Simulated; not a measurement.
# GaH₄+ (singlet): one geometry, many settings at scale of all distances = 0.880, part 2 of 2

Gaussian basis; the settings change from run to run. Earlier steps stand in the parts before.

### Step 5. MRCISD+Q(2,7)/cc-pVDZ

The input, in.yaml:

```yaml
crystal:
  periodic: [false, false, false]
  atoms:
    - {symbol: Ga, position_ang: [0.000000, 0.000000, -0.048570]}
    - {symbol: H, position_ang: [0.000000, 1.338192, -0.174165]}
    - {symbol: H, position_ang: [0.000000, 0.336619, 1.854064]}
    - {symbol: H, position_ang: [0.000000, -1.338192, -0.174165]}
    - {symbol: H, position_ang: [0.000000, -0.336619, 1.854064]}
basis:
  gaussian: {orbitals: cc-pVDZ}
total_charge: 1
correlation: {method: fic_mrcisd_q, electrons: outside_noble_gas, active_space: {window: {electrons: 2, orbitals: 7}, states: [{multiplicity: 1, weights: [1, 1, 1, 1]}]}}
accuracy: high
```

Launch:

```
> dft run in.yaml --threads 1 --pin off --events-out ev --progress --plain --max-ram 2393MiB
```

What it wrote:

```text
Functional definition: HF
  name "HF"
  cite "Fock, Z. Phys. 61, 126 (1930) doi:10.1007/BF01340294"
  parent pbe
  exchange = exact_x
  correlation = 0
1014 factors; integrals over basis functions are off by at most 4.7e-9 eV
mean field evaluation 1: about -52386.3685 eV, gradient 9.2e0 eV
mean field evaluation 2: about -52386.3745 eV, gradient 9.2e0 eV
mean field evaluation 4: about -52386.8092 eV, gradient 1.5e-1 eV
mean field evaluation 8: about -52386.8085 eV, gradient 1.3e-5 eV
mean field -52386.80851081 eV, -1925.1797037182 hartree, gradient 2.6e-8 eV, S^2 0.000000; 0 other end points of the search recorded, 0 dependent functions left out
reference -52386.80851081 eV, -1925.1797037182 hartree; 17, 17 occupied and 30, 30 virtual orbitals, 1014 factors
state -52387.30123310 eV, -1925.1978109283 hartree
state -52379.19245202 eV, -1924.8998187200 hartree
state -52377.08437571 eV, -1924.8223483444 hartree
state -52374.41168020 eV, -1924.7241285959 hartree
contracted CI cycle   1: correlation 0.00000000 eV, 0.0000000000 hartree, residual 1.19e1 eV
contracted CI cycle   2: correlation -2.07742536 eV, -0.0763439738 hartree, residual 2.40e0 eV
contracted CI cycle   3: correlation -2.15344746 eV, -0.0791377346 hartree, residual 8.35e-1 eV
contracted CI cycle   4: correlation -2.16243514 eV, -0.0794680257 hartree, residual 2.49e-1 eV
contracted CI cycle   5: correlation -2.16328553 eV, -0.0794992769 hartree, residual 7.94e-2 eV
contracted CI cycle   6: correlation -2.16336418 eV, -0.0795021671 hartree, residual 2.16e-2 eV
contracted CI cycle   7: correlation -2.16337054 eV, -0.0795024010 hartree, residual 7.05e-3 eV
contracted CI cycle   8: correlation -2.16337124 eV, -0.0795024268 hartree, residual 2.36e-3 eV
contracted CI cycle   9: correlation -2.16337132 eV, -0.0795024297 hartree, residual 7.40e-4 eV
contracted CI cycle  10: correlation -2.16337133 eV, -0.0795024300 hartree, residual 2.19e-4 eV
contracted CI cycle  11: correlation -2.16337133 eV, -0.0795024300 hartree, residual 6.73e-5 eV
contracted CI cycle  12: correlation -2.16337133 eV, -0.0795024300 hartree, residual 2.33e-5 eV
contracted CI cycle  13: correlation -2.16337133 eV, -0.0795024300 hartree, residual 7.83e-6 eV
contracted CI cycle  14: correlation -2.16337133 eV, -0.0795024300 hartree, residual 2.49e-6 eV
state -52387.30123310 eV, -1925.1978109283 hartree; corrected -52389.55368998 eV, -1925.2805871920 hartree
contracted CI cycle   1: correlation 0.00000000 eV, 0.0000000000 hartree, residual 1.17e1 eV
contracted CI cycle   2: correlation -2.51079020 eV, -0.0922698380 hartree, residual 2.84e0 eV
contracted CI cycle   3: correlation -2.70556962 eV, -0.0994278496 hartree, residual 1.41e0 eV
contracted CI cycle   4: correlation -2.75901564 eV, -0.1013919545 hartree, residual 7.47e-1 eV
contracted CI cycle   5: correlation -2.77466883 eV, -0.1019671988 hartree, residual 3.70e-1 eV
contracted CI cycle   6: correlation -2.77769868 eV, -0.1020785437 hartree, residual 1.54e-1 eV
contracted CI cycle   7: correlation -2.77812662 eV, -0.1020942702 hartree, residual 5.13e-2 eV
contracted CI cycle   8: correlation -2.77817972 eV, -0.1020962217 hartree, residual 1.92e-2 eV
contracted CI cycle   9: correlation -2.77818679 eV, -0.1020964814 hartree, residual 7.32e-3 eV
contracted CI cycle  10: correlation -2.77818775 eV, -0.1020965168 hartree, residual 2.52e-3 eV
contracted CI cycle  11: correlation -2.77818787 eV, -0.1020965209 hartree, residual 8.33e-4 eV
contracted CI cycle  12: correlation -2.77818788 eV, -0.1020965214 hartree, residual 2.97e-4 eV
contracted CI cycle  13: correlation -2.77818788 eV, -0.1020965214 hartree, residual 1.08e-4 eV
contracted CI cycle  14: correlation -2.77818788 eV, -0.1020965214 hartree, residual 3.68e-5 eV
contracted CI cycle  15: correlation -2.77818788 eV, -0.1020965214 hartree, residual 1.32e-5 eV
contracted CI cycle  16: correlation -2.77818788 eV, -0.1020965214 hartree, residual 4.81e-6 eV
contracted CI cycle  17: correlation -2.77818788 eV, -0.1020965214 hartree, residual 1.64e-6 eV
contracted CI cycle  18: correlation -2.77818788 eV, -0.1020965214 hartree, residual 6.30e-7 eV
contracted CI cycle  19: correlation -2.77818788 eV, -0.1020965214 hartree, residual 2.58e-7 eV
contracted CI cycle  20: correlation -2.77818788 eV, -0.1020965214 hartree, residual 1.24e-7 eV
contracted CI cycle  21: correlation -2.77818788 eV, -0.1020965214 hartree, residual 5.61e-8 eV
contracted CI cycle  22: correlation -2.77818788 eV, -0.1020965214 hartree, residual 2.21e-8 eV
state -52379.19245202 eV, -1924.8998187200 hartree; corrected -52382.43036805 eV, -1925.0188099395 hartree
contracted CI cycle   1: correlation 0.00000000 eV, 0.0000000000 hartree, residual 1.18e1 eV
contracted CI cycle   2: correlation -2.54008150 eV, -0.0933462735 hartree, residual 2.90e0 eV
contracted CI cycle   3: correlation -2.74879986 eV, -0.1010165315 hartree, residual 1.46e0 eV
contracted CI cycle   4: correlation -2.80841251 eV, -0.1032072561 hartree, residual 7.59e-1 eV
contracted CI cycle   5: correlation -2.82301596 eV, -0.1037439232 hartree, residual 3.56e-1 eV
contracted CI cycle   6: correlation -2.82562992 eV, -0.1038399844 hartree, residual 1.39e-1 eV
contracted CI cycle   7: correlation -2.82596965 eV, -0.1038524692 hartree, residual 4.60e-2 eV
contracted CI cycle   8: correlation -2.82601047 eV, -0.1038539694 hartree, residual 1.83e-2 eV
contracted CI cycle   9: correlation -2.82601764 eV, -0.1038542326 hartree, residual 8.76e-3 eV
contracted CI cycle  10: correlation -2.82601924 eV, -0.1038542915 hartree, residual 3.70e-3 eV
contracted CI cycle  11: correlation -2.82601950 eV, -0.1038543012 hartree, residual 1.48e-3 eV
contracted CI cycle  12: correlation -2.82601955 eV, -0.1038543028 hartree, residual 6.56e-4 eV
contracted CI cycle  13: correlation -2.82601956 eV, -0.1038543032 hartree, residual 3.20e-4 eV
contracted CI cycle  14: correlation -2.82601956 eV, -0.1038543033 hartree, residual 1.57e-4 eV
contracted CI cycle  15: correlation -2.82601956 eV, -0.1038543033 hartree, residual 6.84e-5 eV
contracted CI cycle  16: correlation -2.82601956 eV, -0.1038543033 hartree, residual 2.36e-5 eV
contracted CI cycle  17: correlation -2.82601956 eV, -0.1038543033 hartree, residual 7.33e-6 eV
contracted CI cycle  18: correlation -2.82601956 eV, -0.1038543033 hartree, residual 2.76e-6 eV
contracted CI cycle  19: correlation -2.82601956 eV, -0.1038543033 hartree, residual 1.02e-6 eV
contracted CI cycle  20: correlation -2.82601956 eV, -0.1038543033 hartree, residual 3.97e-7 eV
state -52377.08437571 eV, -1924.8223483444 hartree; corrected -52380.39406496 eV, -1924.9439771810 hartree
contracted CI cycle   1: correlation 0.00000000 eV, 0.0000000000 hartree, residual 1.20e1 eV
contracted CI cycle   2: correlation -2.37722953 eV, -0.0873615740 hartree, residual 2.58e0 eV
contracted CI cycle   3: correlation -2.50931211 eV, -0.0922155192 hartree, residual 1.07e0 eV
contracted CI cycle   4: correlation -2.53621878 eV, -0.0932043210 hartree, residual 5.09e-1 eV
contracted CI cycle   5: correlation -2.54328200 eV, -0.0934638895 hartree, residual 3.14e-1 eV
contracted CI cycle   6: correlation -2.54618589 eV, -0.0935706055 hartree, residual 2.09e-1 eV
contracted CI cycle   7: correlation -2.54739953 eV, -0.0936152059 hartree, residual 1.21e-1 eV
contracted CI cycle   8: correlation -2.54779656 eV, -0.0936297968 hartree, residual 7.11e-2 eV
contracted CI cycle   9: correlation -2.54792570 eV, -0.0936345426 hartree, residual 3.87e-2 eV
contracted CI cycle  10: correlation -2.54795753 eV, -0.0936357120 hartree, residual 1.78e-2 eV
contracted CI cycle  11: correlation -2.54796535 eV, -0.0936359994 hartree, residual 9.64e-3 eV
contracted CI cycle  12: correlation -2.54796844 eV, -0.0936361132 hartree, residual 6.76e-3 eV
contracted CI cycle  13: correlation -2.54796997 eV, -0.0936361693 hartree, residual 4.60e-3 eV
contracted CI cycle  14: correlation -2.54797059 eV, -0.0936361923 hartree, residual 2.77e-3 eV
contracted CI cycle  15: correlation -2.54797079 eV, -0.0936361994 hartree, residual 1.51e-3 eV
contracted CI cycle  16: correlation -2.54797086 eV, -0.0936362019 hartree, residual 1.01e-3 eV
contracted CI cycle  17: correlation -2.54797089 eV, -0.0936362030 hartree, residual 6.46e-4 eV
contracted CI cycle  18: correlation -2.54797090 eV, -0.0936362033 hartree, residual 2.82e-4 eV
contracted CI cycle  19: correlation -2.54797090 eV, -0.0936362034 hartree, residual 1.15e-4 eV
contracted CI cycle  20: correlation -2.54797090 eV, -0.0936362034 hartree, residual 4.54e-5 eV
contracted CI cycle  21: correlation -2.54797090 eV, -0.0936362034 hartree, residual 2.00e-5 eV
contracted CI cycle  22: correlation -2.54797090 eV, -0.0936362034 hartree, residual 8.42e-6 eV
contracted CI cycle  23: correlation -2.54797090 eV, -0.0936362034 hartree, residual 3.49e-6 eV
state -52374.41168020 eV, -1924.7241285959 hartree; corrected -52377.17945382 eV, -1924.8258424004 hartree
Total energy: -52382.38939420 eV, -1925.0173041782 hartree
```

It took 7.5 s on 1 thread of Arm Neoverse V2, shared host.

From the report: 29 determinants; active occupations (of the averaged states) 1.23, 0.25, 0.25, 0.25, 0.01, 0.00, 0.00.

### Step 6. CCSD(T)/def2-mTZVP

in.yaml: that of step 5 with these lines changed.

```diff
@@ -9,5 +9,9 @@
 basis:
-  gaussian: {orbitals: cc-pVDZ}
+  gaussian: {orbitals: def2-mTZVP}
 total_charge: 1
-correlation: {method: fic_mrcisd_q, electrons: outside_noble_gas, active_space: {window: {electrons: 2, orbitals: 7}, states: [{multiplicity: 1, weights: [1, 1, 1, 1]}]}}
+magnetization: {spin_polarized: true, initial_magnetization: 0}
+hamiltonian: {xc: {name: B3LYP}}
+correlation: {method: ccsd_t, electrons: all}
 accuracy: high
+scf: {lower_state_search: full}
+output: {forces: true}
```

The command is unchanged.

What it wrote:

```text
Functional definition: B3LYP
  name "B3LYP"
  cite "Stephens, Devlin, Chabalowski & Frisch, J. Phys. Chem. 98, 11623 (1994) doi:10.1021/j100096a001"
  cite "Becke, Phys. Rev. A 38, 3098 (1988) doi:10.1103/PhysRevA.38.3098"
  cite "Lee, Yang & Parr, Phys. Rev. B 37, 785 (1988) doi:10.1103/PhysRevB.37.785"
  cite "Vosko, Wilk & Nusair, Can. J. Phys. 58, 1200 (1980) doi:10.1139/p80-159"
  parameter a0 = 0.2
  parameter ax = 0.72
  parameter ac = 0.81
  exchange = (1 - a0 - ax)*slater_x + ax*b88_x + a0*exact_x
  correlation = (1 - ac)*vwn_rpa_c + ac*lyp_c
886 factors; integrals over basis functions are off by at most 4.6e-9 eV
mean field evaluation 1: about -52433.4461 eV, gradient 1.5e1 eV
mean field evaluation 2: about -52433.4831 eV, gradient 1.5e1 eV
mean field evaluation 4: about -52434.2727 eV, gradient 3.1e0 eV
mean field evaluation 8: about -52434.2893 eV, gradient 1.3e-2 eV
mean field evaluation 16: about -52434.2893 eV, gradient 3.5e-7 eV
mean field -52434.28934463 eV, -1926.9245921774 hartree, gradient 9.8e-9 eV, S^2 0.000000; 0 other end points of the search recorded, 0 dependent functions left out
reference -52386.99344954 eV, -1925.1865000910 hartree; 17, 17 occupied and 31, 31 virtual orbitals, 886 factors
second order -9.51283237 eV of doubles, -0.45674965 eV of singles
cycle   1  -8.38145301 eV  change     1.6e0 eV  update   1.1e-1
cycle   2  -9.02864026 eV  change   -6.5e-1 eV  update   4.4e-2
cycle   3  -9.08879104 eV  change   -6.0e-2 eV  update   7.9e-3
cycle   4  -9.08308272 eV  change    5.7e-3 eV  update   1.8e-3
cycle   5  -9.08333484 eV  change   -2.5e-4 eV  update   6.8e-4
cycle   6  -9.08359579 eV  change   -2.6e-4 eV  update   1.9e-4
cycle   7  -9.08344955 eV  change    1.5e-4 eV  update   6.0e-5
cycle   8  -9.08344409 eV  change    5.5e-6 eV  update   1.4e-5
cycle   9  -9.08345719 eV  change   -1.3e-5 eV  update   3.6e-6
cycle  10  -9.08345491 eV  change    2.3e-6 eV  update   9.3e-7
cycle  11  -9.08345401 eV  change    9.1e-7 eV  update   2.9e-7
cycle  12  -9.08345475 eV  change   -7.4e-7 eV  update   1.1e-7
cycle  13  -9.08345456 eV  change    1.8e-7 eV  update   3.9e-8
cycle  14  -9.08345456 eV  change    6.8e-9 eV  update   1.4e-8
cycle  15  -9.08345375 eV  change    8.1e-7 eV  update   8.3e-8
cycle  16  -9.08345374 eV  change    4.6e-9 eV  update   2.5e-8
cycle  17  -9.08345371 eV  change    3.3e-8 eV  update   6.9e-9
cycle  18  -9.08345371 eV  change  -7.6e-10 eV  update   1.8e-9
perturbative correction -0.32149000 eV, -0.0118145396 hartree
the calculation of the forces begins
Total energy: -52396.39839325 eV, -1925.5321253975 hartree
Atom 0 at     0.000000     0.000000    -0.048570 Å, force     0.000000    -0.000000     0.039026 eV/Å
Atom 1 at     0.000000     1.338192    -0.174165 Å, force     0.000000     4.865193    -0.631060 eV/Å
Atom 2 at     0.000000     0.336619     1.854064 Å, force     0.000000     3.743843     0.611548 eV/Å
Atom 3 at     0.000000    -1.338192    -0.174165 Å, force    -0.000000    -4.865193    -0.631060 eV/Å
Atom 4 at     0.000000    -0.336619     1.854064 Å, force     0.000000    -3.743843     0.611548 eV/Å
Dipole moment:     0.000000    -0.000000     0.254692 e Å
```

Wall time 49 s (1 thread of Arm Neoverse V2, shared host); peak memory 0.44 GiB.

From the report: ⟨S²⟩ of the determinant 0.000 (pure singlet: 0.00); correlation -9.4049 eV; T1 0.008; largest double amplitude 0.05. The orbitals are Kohn-Sham ones, so correlation energy and T1 don't compare with those on Hartree-Fock orbitals.

### Step 7. All runs side by side

```tsv
level	correlated	functions	energy (eV)	time
CCSD on RHF/cc-pVDZ (beside a point charge)	valence	47	-52395.2995	0.42 s
CCSD(T) on UHF/6-31G	outside noble gas	37	-52380.1492	0.84 s
CCSD(T)/def2-mTZVP (on PBE orbitals, relativity set)	outside noble gas	48	-52799.5334	2.1 s
MRCISD+Q(2,7)/cc-pVDZ (mean of several states)	outside noble gas	47	-52382.3894	7.5 s
CCSD(T)/def2-mTZVP (on B3LYP orbitals)	all	48	-52396.3984	49 s
```

### Step 8. Summary of results

The summary covers parts 1 to 2.

```
quantity                                                value
    runs                                                    5
quickest  CCSD on RHF/cc-pVDZ (beside a point charge), 0.42 s
 slowest         CCSD(T)/def2-mTZVP (on B3LYP orbitals), 49 s
```

**Reading.** Total energies in different bases, with other cores or another treatment of relativity can't be set against each other. CCSD(T)/def2-mTZVP (on B3LYP orbitals) took 116 times as long as CCSD on RHF/cc-pVDZ (beside a point charge); the jobs differ in more than the method.
